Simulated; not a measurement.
# BaGe: energies, forces and stress near the listed structure, part 2 of 2

How do energy, forces, pressure and gap of BaGe change under moves of single atoms, swapped elements, distortions that keep the symmetry? Each case is one self-consistent run.

DFT PBEsol, scalar-relativistic, plane waves, PAW.

### Step 4. One element swapped, cell strained: Ge → Sn, first probe

Against the listed cell: Sn takes all sites of Ge, and lengths are scaled by 1.034 as a first guess of the size; strain xx, yy, zz, yz, xz, xy = -2.1, -3.8, -5.9, +0.0, +0.0, +0.0 %; atoms moved by 0.03 Å root mean square, at most 0.04 Å.

input.yaml reads:

```yaml
crystal:
  lattice:
    - [2.5601619525, -5.9413017076, 0.0]
    - [2.5601619525, 5.9413017076, 0.0]
    - [0.0, 0.0, 4.1818661865]
  atoms:
    - { symbol: Ba, position: [0.8564541982, 0.1435458018, 0.75] }
    - { symbol: Ba, position: [0.1435458018, 0.8564541982, 0.25] }
    - { symbol: Sn, position: [0.5637786305, 0.4362213695, 0.75] }
    - { symbol: Sn, position: [0.4362213695, 0.5637786305, 0.25] }
basis:
  ecutwfc: 420
kpoints:
  mp_grid: { grid: [4, 4, 4] }
hamiltonian:
  xc: pbesol
scf:
  occupations: { method: gaussian, width: 0.1 }
output:
  forces: true
  stress: true
  eigenvalues: true
```

On the command line:

```
dft run input.yaml --threads 1 --pin off --max-ram 1331MiB --backend cpu --events-out ev --progress --plain --runs-dir out
```

Standard output:

```text
Warning: RAYON_NUM_THREADS=1 ignored (pool sized by the plan → 1); use --threads N
Engine: dft, aarch64-unknown-linux-gnu
Pseudopotentials: kind: paw
Pseudopotential: Ba, paw, valence charge 10, recommended cutoff 420 eV (normal), Ba.paw
Pseudopotential: Sn, paw, valence charge 14, recommended cutoff 420 eV (normal), Sn.paw
Functional definition: PBEsol
  exchange = pbesol_x
  correlation = pbesol_c
Crystal: 4 atoms, lattice volume = 127.218 Å³
Basis set: ecut = 420 eV, 2491 PW (Γ), exchange–correlation on 90×90×60 points (8 copies of the dense FFT grid, shifted against one another)
Bands: 29, of which v1, the nominal top of the filled ones, is band 24 counted from 1 (23 counted from 0)
Symmetry: 8 space group operations
Space group: Cmcm (ITA 63), of the structure as read, at distance tolerance 5.0e-5 Å
k-points: 21 of 64
Non-local potential: Ba, projectors of the file, l = 0: 3, l = 1: 2, l = 2: 2, l = 3: 2
Non-local potential: Sn, projectors of the file, l = 0: 2, l = 1: 2, l = 2: 2, l = 3: 2
PAW form: soft (Blöchl's): semilocal exchange-correlation on the pseudo side does not see the compensation charge
PAW frozen core: Ba, regenerated for the run's functional, and the local potential with it (the file was generated under x = pbe(κ = 0.804, μ = 0.2195149727645171), c = pbe(β = 0.06672455060314922))
PAW frozen core: Sn, regenerated for the run's functional, and the local potential with it (the file was generated under x = pbe(κ = 0.804, μ = 0.2195149727645171), c = pbe(β = 0.06672455060314922))
PAW one-centre angular grid: Ba, 194 points (default); XC on 64 Gauss nodes
PAW one-centre angular grid: Sn, 590 points (default); XC on 64 Gauss nodes
Initial density: superposition of atomic densities (neutral atoms: chi_scale 0, normalization atom), corrected by the library's trained network
Initial wavefunctions: pseudopotential atomic-orbital guess
Functional: x = pbesol(κ = 0.804, μ = 0.12345679012345678), c = pbesol(β = 0.046)
SCF iter   1: F=—  HF=-23626.713532 eV  |F-HF|=—  |Δ(HF+E_count)|=         —  Δρ=2.73e-3  dr2=1.25e-2  ethr=1.77e-3  ⟨swp⟩=9.0  Hψ=3536  notcnv=0
preconditioner: auto → Resta (q_TF=auto, 2.319 Å⁻¹)  ε∞=2.9  [insulator: Δε(μ)=0.125 eV  Ē_g=15.943 eV  σ=0.100 eV  W_gap=0.62  n_scr=26 (ndim 8)  ℏωp=21.8 eV  f_vac=0.000  D(μ)=0.43/eV (n_scr^D=0)  ε∞_Penn≈2.9]
SCF iter   2: F=—  HF=-23626.711144 eV  |F-HF|=—  |Δ(HF+E_count)|=   2.39e-3  Δρ=1.29e-3  dr2=2.23e-3  ethr=2.61e-5  ⟨swp⟩=3.0  Hψ=1268  notcnv=0  defer=1
SCF iter   3: F=—  HF=-23626.711298 eV  |F-HF|=—  |Δ(HF+E_count)|=   1.54e-4  Δρ=3.43e-4  dr2=1.86e-4  ethr=4.64e-6  ⟨swp⟩=3.0  Hψ=1093  notcnv=0  defer=1
SCF iter   4: F=—  HF=-23626.711376 eV  |F-HF|=—  |Δ(HF+E_count)|=   7.86e-5  Δρ=7.23e-5  dr2=1.25e-5  ethr=3.87e-7  ⟨swp⟩=3.0  Hψ=1068  notcnv=0  defer=1
SCF iter   5: F=—  HF=-23626.711375 eV  |F-HF|=—  |Δ(HF+E_count)|=   1.61e-6  Δρ=2.38e-5  dr2=8.36e-7  ethr=2.60e-8  ⟨swp⟩=2.0  Hψ=1062  notcnv=0  defer=1
SCF iter   6: F=-23626.711375 eV  HF=-23626.711375 eV  |F-HF|=1.16e-8  |Δ(HF+E_count)|=   2.73e-7  Δρ=6.19e-6  dr2=5.98e-8  ethr=2.08e-10  ⟨swp⟩=8.8  Hψ=3287  notcnv=0
SCF 1 converged in 6 iterations: F = -23626.711375 eV  dr2 = 5.98e-8
SCF converged after 6 iterations
Free energy (F): -23626.711375 eV
Harris-Foulkes:  -23626.711375 eV  (|F-HF|=1.16e-8)
Internal energy: -23626.709030 eV  (E = F + TS)
E sigma→0 (E₀):  -23626.710203 eV
Entropy (-TS):   -0.002344 eV (-0.586 meV/atom)
Fermi energy:    10.831034 eV
--- Per-component energies (eV) ---
  E_band       = -212.619015
  E_kinetic    = 726.276747
  E_local      = -2877.668107  (includes V_loc(G=0)·N_el)
  E_nonlocal   = 57.559635
  E_hartree    = 1571.751324
  E_xc         = -1097.711746
  E_vxc        = -472.820338  (∫ρ·V_xc dr)
  E_paw        = -18414.954910  (= ΣΔE_a)
  E_vpaw       = -789.467494  (= ΣTr[D̂ρ^β])
  E_aug_tail   = -0.000005  (compensation charges beyond the density's cutoff)
  E_ewald      = -3592.834514
  E_core_change = 0.872546  (= ΣΔE_core)
  E_smearing   = -0.002344  (= −TS)
  E_closure    = 0.000000  (closes the sum)
  Σ components = -23626.711375   (vs F -23626.711375, Δ=0.00e0)
--- Forces (eV/Å), atoms counted from 1 ---
  atom   1  Ba    -0.00000000    -0.00323077    -0.00000000
  atom   2  Ba     0.00000000     0.00323077     0.00000000
  atom   3  Sn     0.00000000    -2.52309206     0.00000000
  atom   4  Sn    -0.00000000     2.52309206    -0.00000000
  max |Σ_I F_I| component: 0.00e0 eV/Å
--- Stress (GPa, compression-positive) ---
        5.345778      -0.000000      -0.000000
       -0.000000       9.764657       0.000000
       -0.000000       0.000000      15.321274
  P = ⅓ Tr σ = 10.1439 GPa (101.439 kbar)
--- Band table (eV; the first three rows and the last of 21) ---
  k-point 0: bands = ["-17.1490", "-17.0183", "-10.6733", "-10.3998", "-10.3449", "-10.2804", "-10.1355", "-9.9968", "-9.9493", "-9.9435", "-9.8817", "-9.8048", "-2.8870", "-2.5319", "-2.3783", "-2.2880", "-2.0843", "-1.9648", "0.9723", "5.6881", "8.8180", "9.3275", "9.6672", "10.2542", "12.0465", "12.0861", "13.1833", "13.5886", "14.0326"]
  k-point 1: bands = ["-17.1127", "-17.0198", "-10.6677", "-10.4055", "-10.2809", "-10.2763", "-10.1785", "-10.0220", "-9.9718", "-9.9347", "-9.8795", "-9.7899", "-2.7443", "-2.5298", "-2.4592", "-2.3446", "-2.3320", "-2.1695", "1.6312", "5.4619", "7.6557", "8.7540", "9.8664", "10.4881", "11.1047", "11.6352", "12.7161", "13.1667", "14.0163"]
  k-point 2: bands = ["-17.0488", "-17.0488", "-10.5622", "-10.5622", "-10.2492", "-10.2492", "-10.1088", "-10.1088", "-9.9386", "-9.9386", "-9.8432", "-9.8432", "-2.7012", "-2.7012", "-2.4274", "-2.4274", "-2.3477", "-2.3477", "3.3516", "3.3516", "8.5155", "8.5155", "9.0898", "9.0898", "11.1077", "11.1077", "13.8998", "13.8998", "14.9617"]
  k-point 20: bands = ["-17.0481", "-17.0481", "-10.5624", "-10.5624", "-10.2481", "-10.2481", "-10.1093", "-10.1093", "-9.9393", "-9.9393", "-9.8439", "-9.8439", "-2.9799", "-2.9799", "-2.3557", "-2.3557", "-2.1326", "-2.1326", "3.4899", "3.4899", "8.2311", "8.2311", "9.5668", "9.5668", "11.7094", "11.7094", "12.4873", "12.4873", "12.5730"]
```

Wall time 6.2 s (1 thread of an Arm CPU, shared host); peak memory 0.4 GiB.

### Step 5. Substitution of an element, cell strained: Ge → Sn

Changes to input.yaml since step 4:

```diff
@@ -13,3 +13,3 @@
 kpoints:
-  mp_grid: { grid: [4, 4, 4] }
+  mp_grid: { grid: [8, 8, 8] }
 hamiltonian:
@@ -17,3 +17,3 @@
 scf:
-  occupations: { method: gaussian, width: 0.1 }
+  occupations: { method: gaussian, width: 0.01 }
 output:
```

On the command line:

```
dft run input.yaml --threads 1 --pin off --max-ram 1331MiB --backend cpu --events-out ev --progress --plain --runs-dir out
```

Standard output:

```text
Warning: RAYON_NUM_THREADS=1 ignored (pool sized by the plan → 1); use --threads N
Engine: dft, aarch64-unknown-linux-gnu
Pseudopotentials: kind: paw
Pseudopotential: Ba, paw, valence charge 10, recommended cutoff 420 eV (normal), Ba.paw
Pseudopotential: Sn, paw, valence charge 14, recommended cutoff 420 eV (normal), Sn.paw
Functional definition: PBEsol
  exchange = pbesol_x
  correlation = pbesol_c
Crystal: 4 atoms, lattice volume = 127.218 Å³
Basis set: ecut = 420 eV, 2491 PW (Γ), exchange–correlation on 90×90×60 points (8 copies of the dense FFT grid, shifted against one another)
Bands: 29, of which v1, the nominal top of the filled ones, is band 24 counted from 1 (23 counted from 0)
Symmetry: 8 space group operations
Space group: Cmcm (ITA 63), of the structure as read, at distance tolerance 5.0e-5 Å
k-points: 105 of 512
Non-local potential: Ba, projectors of the file, l = 0: 3, l = 1: 2, l = 2: 2, l = 3: 2
Non-local potential: Sn, projectors of the file, l = 0: 2, l = 1: 2, l = 2: 2, l = 3: 2
PAW form: soft (Blöchl's): semilocal exchange-correlation on the pseudo side does not see the compensation charge
PAW frozen core: Ba, regenerated for the run's functional, and the local potential with it (the file was generated under x = pbe(κ = 0.804, μ = 0.2195149727645171), c = pbe(β = 0.06672455060314922))
PAW frozen core: Sn, regenerated for the run's functional, and the local potential with it (the file was generated under x = pbe(κ = 0.804, μ = 0.2195149727645171), c = pbe(β = 0.06672455060314922))
PAW one-centre angular grid: Ba, 194 points (default); XC on 64 Gauss nodes
PAW one-centre angular grid: Sn, 590 points (default); XC on 64 Gauss nodes
Initial density: superposition of atomic densities (neutral atoms: chi_scale 0, normalization atom), corrected by the library's trained network
Initial wavefunctions: pseudopotential atomic-orbital guess
Functional: x = pbesol(κ = 0.804, μ = 0.12345679012345678), c = pbesol(β = 0.046)
SCF iter   1: F=—  HF=-23626.780995 eV  |F-HF|=—  |Δ(HF+E_count)|=         —  Δρ=2.77e-3  dr2=8.14e-3  ethr=1.77e-3  ⟨swp⟩=9.7  Hψ=18350  notcnv=0
preconditioner: auto → Kerker (q_TF=auto, 2.319 Å⁻¹)  [metal: Δε(μ)=0.006 eV  Ē_g=15.946 eV  σ=0.010 eV  W_gap=0.32  n_scr=26 (ndim 8)  ℏωp=21.8 eV  f_vac=0.000  D(μ)=2.62/eV (n_scr^D=12)]
SCF iter   2: F=—  HF=-23626.779883 eV  |F-HF|=—  |Δ(HF+E_count)|=   1.11e-3  Δρ=1.49e-3  dr2=3.17e-3  ethr=1.70e-5  ⟨swp⟩=3.8  Hψ=6729  notcnv=0  defer=101
SCF iter   3: F=—  HF=-23626.779752 eV  |F-HF|=—  |Δ(HF+E_count)|=   1.31e-4  Δρ=3.62e-4  dr2=3.66e-4  ethr=6.60e-6  ⟨swp⟩=3.2  Hψ=5839  notcnv=0  defer=101
SCF iter   4: F=—  HF=-23626.779733 eV  |F-HF|=—  |Δ(HF+E_count)|=   1.91e-5  Δρ=1.02e-4  dr2=3.35e-5  ethr=7.63e-7  ⟨swp⟩=3.0  Hψ=5438  notcnv=0  defer=101
SCF iter   5: F=—  HF=-23626.779724 eV  |F-HF|=—  |Δ(HF+E_count)|=   8.67e-6  Δρ=2.43e-5  dr2=1.98e-6  ethr=6.97e-8  ⟨swp⟩=2.0  Hψ=3975  notcnv=0  defer=101
SCF iter   6: F=—  HF=-23626.779724 eV  |F-HF|=—  |Δ(HF+E_count)|=   2.45e-7  Δρ=6.83e-6  dr2=1.24e-7  ethr=4.13e-9  ⟨swp⟩=2.2  Hψ=4365  notcnv=0  defer=101
SCF iter   7: F=-23626.779724 eV  HF=-23626.779724 eV  |F-HF|=5.29e-9  |Δ(HF+E_count)|=   1.03e-8  Δρ=2.73e-6  dr2=1.35e-8  ethr=2.08e-10  ⟨swp⟩=9.6  Hψ=15040  notcnv=0
SCF 1 converged in 7 iterations: F = -23626.779724 eV  dr2 = 1.35e-8
SCF converged after 7 iterations
Free energy (F): -23626.779724 eV
Harris-Foulkes:  -23626.779724 eV  (|F-HF|=5.29e-9)
Internal energy: -23626.779590 eV  (E = F + TS)
E sigma→0 (E₀):  -23626.779657 eV
Entropy (-TS):   -0.000134 eV (-0.034 meV/atom)
Fermi energy:    10.814822 eV
--- Per-component energies (eV) ---
  E_band       = -213.549221
  E_kinetic    = 725.994967
  E_local      = -2876.611411  (includes V_loc(G=0)·N_el)
  E_nonlocal   = 57.514861
  E_hartree    = 1570.703407
  E_xc         = -1097.716790
  E_vxc        = -472.801599  (∫ρ·V_xc dr)
  E_paw        = -18414.702650  (= ΣΔE_a)
  E_vpaw       = -789.049658  (= ΣTr[D̂ρ^β])
  E_aug_tail   = -0.000005  (compensation charges beyond the density's cutoff)
  E_ewald      = -3592.834514
  E_core_change = 0.872546  (= ΣΔE_core)
  E_smearing   = -0.000134  (= −TS)
  E_closure    = -0.000000  (closes the sum)
  Σ components = -23626.779724   (vs F -23626.779724, Δ=0.00e0)
--- Forces (eV/Å), atoms counted from 1 ---
  atom   1  Ba    -0.00000000     0.09217954    -0.00000000
  atom   2  Ba     0.00000000    -0.09217954     0.00000000
  atom   3  Sn     0.00000000    -2.51276452     0.00000000
  atom   4  Sn    -0.00000000     2.51276452    -0.00000000
  max |Σ_I F_I| component: 0.00e0 eV/Å
--- Stress (GPa, compression-positive) ---
        5.301990      -0.000000      -0.000000
       -0.000000      10.159123       0.000000
       -0.000000       0.000000      14.734088
  P = ⅓ Tr σ = 10.0651 GPa (100.651 kbar)
--- Band table (eV; the first three rows and the last of 105) ---
  k-point 0: bands = ["-17.1432", "-17.0125", "-10.7078", "-10.4326", "-10.3851", "-10.3215", "-10.1716", "-10.0329", "-9.9847", "-9.9819", "-9.9217", "-9.8391", "-2.8820", "-2.5254", "-2.3731", "-2.2840", "-2.0774", "-1.9607", "0.9482", "5.6704", "8.7961", "9.3214", "9.6438", "10.2512", "12.0435", "12.0803", "13.1861", "13.5756", "14.0378"]
  k-point 1: bands = ["-17.1333", "-17.0123", "-10.7108", "-10.3992", "-10.3954", "-10.3223", "-10.1842", "-10.0257", "-10.0084", "-9.9811", "-9.9217", "-9.8290", "-2.8441", "-2.5052", "-2.3623", "-2.3589", "-2.0979", "-2.0744", "1.1226", "5.6951", "8.5757", "8.7700", "9.5022", "10.9888", "11.4664", "11.9463", "12.8705", "13.3148", "13.9813"]
  k-point 2: bands = ["-17.1070", "-17.0140", "-10.7027", "-10.4443", "-10.3212", "-10.3088", "-10.2159", "-10.0551", "-10.0086", "-9.9746", "-9.9194", "-9.8252", "-2.7389", "-2.5264", "-2.4528", "-2.3391", "-2.3288", "-2.1627", "1.6075", "5.4383", "7.6442", "8.7341", "9.8581", "10.4759", "11.1041", "11.6354", "12.7114", "13.1542", "14.0168"]
  k-point 104: bands = ["-17.0422", "-17.0422", "-10.5986", "-10.5986", "-10.2871", "-10.2871", "-10.1422", "-10.1422", "-9.9774", "-9.9774", "-9.8820", "-9.8820", "-2.9768", "-2.9768", "-2.3495", "-2.3495", "-2.1269", "-2.1269", "3.4658", "3.4658", "8.2218", "8.2218", "9.5469", "9.5469", "11.7046", "11.7046", "12.4867", "12.4867", "12.5756"]
```

Run time: 30 s. Hardware: 1 thread of an Arm CPU, shared host; peak memory 0.57 GiB.

### Step 6. A distortion that keeps the symmetry

The change: strain xx, yy, zz, yz, xz, xy = +3.6, -7.0, -3.9, +0.0, +0.0, +0.0 %; atoms moved by 0.06 Å root mean square, at most 0.08 Å.

input.yaml reads:

```yaml
crystal:
  lattice:
    - [2.61836289, -5.55308971, 0.0]
    - [2.61836289, 5.55308971, 0.0]
    - [0.0, 0.0, 4.13159694]
  atoms:
    - { symbol: Ba, position: [0.8632307805, 0.1367692195, 0.75] }
    - { symbol: Ba, position: [0.1367692195, 0.8632307805, 0.25] }
    - { symbol: Ge, position: [0.5576715786, 0.4423284214, 0.75] }
    - { symbol: Ge, position: [0.4423284214, 0.5576715786, 0.25] }
basis:
  ecutwfc: 420
kpoints:
  mp_grid: { grid: [10, 10, 10] }
hamiltonian:
  xc: pbesol
scf:
  occupations: { method: gaussian, width: 0.1 }
output:
  forces: true
  stress: true
  eigenvalues: true
```

On the command line:

```
dft run input.yaml --threads 1 --pin off --max-ram 1331MiB --backend cpu --events-out ev --progress --plain --runs-dir out
```

Standard output:

```text
Warning: RAYON_NUM_THREADS=1 ignored (pool sized by the plan → 1); use --threads N
Engine: dft, aarch64-unknown-linux-gnu
Pseudopotentials: kind: paw
Pseudopotential: Ba, paw, valence charge 10, recommended cutoff 420 eV (normal), Ba.paw
Pseudopotential: Ge, paw, valence charge 14, recommended cutoff 420 eV (normal), Ge.paw
Functional definition: PBEsol
  exchange = pbesol_x
  correlation = pbesol_c
Crystal: 4 atoms, lattice volume = 120.147 Å³
Basis set: ecut = 420 eV, 2339 PW (Γ), exchange–correlation on 90×90×60 points (8 copies of the dense FFT grid, shifted against one another)
Bands: 29, of which v1, the nominal top of the filled ones, is band 24 counted from 1 (23 counted from 0)
Symmetry: 8 space group operations
Space group: Cmcm (ITA 63), of the structure as read, at distance tolerance 4.9e-5 Å
k-points: 186 of 1000
Non-local potential: Ba, projectors of the file, l = 0: 3, l = 1: 2, l = 2: 2, l = 3: 2
Non-local potential: Ge, projectors of the file, l = 0: 2, l = 1: 2, l = 2: 3, l = 3: 1
PAW form: soft (Blöchl's): semilocal exchange-correlation on the pseudo side does not see the compensation charge
PAW frozen core: Ba, regenerated for the run's functional, and the local potential with it (the file was generated under x = pbe(κ = 0.804, μ = 0.2195149727645171), c = pbe(β = 0.06672455060314922))
PAW frozen core: Ge, regenerated for the run's functional, and the local potential with it (the file was generated under x = pbe(κ = 0.804, μ = 0.2195149727645171), c = pbe(β = 0.06672455060314922))
PAW one-centre angular grid: Ba, 194 points (default); XC on 64 Gauss nodes
PAW one-centre angular grid: Ge, 590 points (default); XC on 64 Gauss nodes
Initial density: superposition of atomic densities (neutral atoms: chi_scale 0, normalization atom), corrected by the library's trained network
Initial wavefunctions: pseudopotential atomic-orbital guess
Functional: x = pbesol(κ = 0.804, μ = 0.12345679012345678), c = pbesol(β = 0.046)
SCF iter   1: F=—  HF=-20234.537511 eV  |F-HF|=—  |Δ(HF+E_count)|=         —  Δρ=2.39e-3  dr2=9.68e-3  ethr=1.77e-3  ⟨swp⟩=7.4  Hψ=25575  notcnv=0
preconditioner: auto → Kerker (q_TF=auto, 2.341 Å⁻¹)  [metal: Δε(μ)=0.008 eV  Ē_g=10.352 eV  σ=0.100 eV  W_gap=0.05  n_scr=26 (ndim 8)  ℏωp=16.6 eV  f_vac=0.000  D(μ)=0.58/eV (n_scr^D=0)]
SCF iter   2: F=—  HF=-20234.535414 eV  |F-HF|=—  |Δ(HF+E_count)|=   2.10e-3  Δρ=1.61e-3  dr2=6.81e-3  ethr=2.02e-5  ⟨swp⟩=2.0  Hψ=8087  notcnv=0
SCF iter   3: F=—  HF=-20234.534661 eV  |F-HF|=—  |Δ(HF+E_count)|=   7.53e-4  Δρ=4.19e-4  dr2=6.55e-4  ethr=1.42e-5  ⟨swp⟩=2.3  Hψ=6555  notcnv=0
SCF iter   4: F=—  HF=-20234.534606 eV  |F-HF|=—  |Δ(HF+E_count)|=   5.51e-5  Δρ=1.64e-4  dr2=9.49e-5  ethr=1.37e-6  ⟨swp⟩=2.9  Hψ=9424  notcnv=0
SCF iter   5: F=—  HF=-20234.534595 eV  |F-HF|=—  |Δ(HF+E_count)|=   1.07e-5  Δρ=1.34e-4  dr2=3.17e-5  ethr=1.98e-7  ⟨swp⟩=2.0  Hψ=9397  notcnv=0
SCF iter   6: F=—  HF=-20234.534577 eV  |F-HF|=—  |Δ(HF+E_count)|=   1.80e-5  Δρ=3.14e-5  dr2=1.68e-6  ethr=6.60e-8  ⟨swp⟩=2.0  Hψ=9400  notcnv=0
SCF iter   7: F=-20234.534578 eV  HF=-20234.534578 eV  |F-HF|=9.75e-9  |Δ(HF+E_count)|=   4.92e-7  Δρ=7.38e-6  dr2=7.46e-8  ethr=2.08e-10  ⟨swp⟩=6.9  Hψ=28269  notcnv=0
SCF 1 converged in 7 iterations: F = -20234.534578 eV  dr2 = 7.46e-8
SCF converged after 7 iterations
Free energy (F): -20234.534578 eV
Harris-Foulkes:  -20234.534578 eV  (|F-HF|=9.75e-9)
Internal energy: -20234.531520 eV  (E = F + TS)
E sigma→0 (E₀):  -20234.533049 eV
Entropy (-TS):   -0.003058 eV (-0.764 meV/atom)
Fermi energy:    9.801439 eV
--- Per-component energies (eV) ---
  E_band       = -326.377442
  E_kinetic    = 565.737561
  E_local      = -6108.470873  (includes V_loc(G=0)·N_el)
  E_nonlocal   = 956.752034
  E_hartree    = 2681.880581
  E_xc         = -486.547378
  E_vxc        = -404.591577  (∫ρ·V_xc dr)
  E_paw        = -14238.717219  (= ΣΔE_a)
  E_vpaw       = -699.572044  (= ΣTr[D̂ρ^β])
  E_aug_tail   = 0.000590  (compensation charges beyond the density's cutoff)
  E_ewald      = -3607.305555
  E_core_change = 2.138739  (= ΣΔE_core)
  E_smearing   = -0.003058  (= −TS)
  E_closure    = -0.000000  (closes the sum)
  Σ components = -20234.534578   (vs F -20234.534578, Δ=0.00e0)
--- Forces (eV/Å), atoms counted from 1 ---
  atom   1  Ba     0.00000000     0.17949176     0.00000000
  atom   2  Ba     0.00000000    -0.17949176     0.00000000
  atom   3  Ge     0.00000000    -1.47432385     0.00000000
  atom   4  Ge     0.00000000     1.47432385     0.00000000
  max |Σ_I F_I| component: 2.22e-16 eV/Å
--- Stress (GPa, compression-positive) ---
       -0.996419       0.000000       0.000000
        0.000000       5.333301       0.000000
        0.000000       0.000000       3.841256
  P = ⅓ Tr σ = 2.7260 GPa (27.260 kbar)
--- Band table (eV; the first three rows and the last of 186) ---
  k-point 0: bands = ["-18.3011", "-18.0928", "-14.3630", "-14.2777", "-14.2611", "-14.2423", "-14.1629", "-14.1258", "-14.1234", "-14.1038", "-14.0941", "-14.0758", "-4.1504", "-3.5264", "-3.4659", "-3.4596", "-3.0207", "-2.9875", "-0.6948", "4.3278", "7.5803", "7.8781", "8.3954", "8.9876", "10.6974", "11.2948", "11.6878", "11.9558", "13.1852"]
  k-point 1: bands = ["-18.2925", "-18.0941", "-14.3693", "-14.2843", "-14.2493", "-14.2414", "-14.1664", "-14.1293", "-14.1245", "-14.1031", "-14.0860", "-14.0759", "-4.1244", "-3.5161", "-3.5141", "-3.4580", "-3.0652", "-3.0372", "-0.5910", "4.2609", "7.2656", "7.5670", "8.5265", "9.5394", "10.2888", "11.6305", "11.7444", "11.8674", "12.2982"]
  k-point 2: bands = ["-18.2684", "-18.0991", "-14.3800", "-14.3023", "-14.2383", "-14.2228", "-14.1755", "-14.1371", "-14.1207", "-14.1016", "-14.0758", "-14.0734", "-4.0523", "-3.6474", "-3.4883", "-3.4377", "-3.2529", "-3.0913", "-0.2977", "3.9274", "6.6564", "7.5402", "8.8218", "9.5256", "10.3024", "10.8542", "11.4662", "12.1533", "13.1454"]
  k-point 185: bands = ["-18.1574", "-18.1574", "-14.3707", "-14.3707", "-14.2136", "-14.2136", "-14.1548", "-14.1548", "-14.1056", "-14.1056", "-14.0669", "-14.0669", "-4.2441", "-4.2441", "-3.4079", "-3.4079", "-3.1114", "-3.1114", "1.6379", "1.6379", "7.2779", "7.2779", "8.3660", "8.3660", "10.9241", "10.9241", "11.6786", "11.6786", "11.7536"]
```

Run time: 47 s. Hardware: 1 thread of an Arm CPU, shared host; peak memory 0.71 GiB.

### Step 7. Results

The summary covers parts 1 to 2.

```
step                                                case  energy (meV/atom)  pressure (GPa)  largest force (eV/Å)  gap on the mesh (eV)
   2                     a change within the space group               +0.0             0.0                  0.82                  0.00
   3                             a single atom displaced             -21.8*            -0.3                  0.49                  0.00
   5  substitution of an element, cell strained: Ge → Sn                n/a            10.1                  2.51                  0.00
   6                a distortion that keeps the symmetry              +42.4             2.7                  1.47                  0.00
```

Energies are counted from step 2, with the smearing taken to zero; a star marks another k mesh, which can shift energies by itself, so starred rows don't rank against the others. Other atoms or functionals have another zero of energy (n/a). A gap of 0.00 means none on the mesh at this level.

In words: Among the distorted cells of the listed formula and level the largest force, 1.47 eV/Å, comes in step 6, shared by 2 atoms. The distorted cells of the listed formula and level show no gap on the mesh.
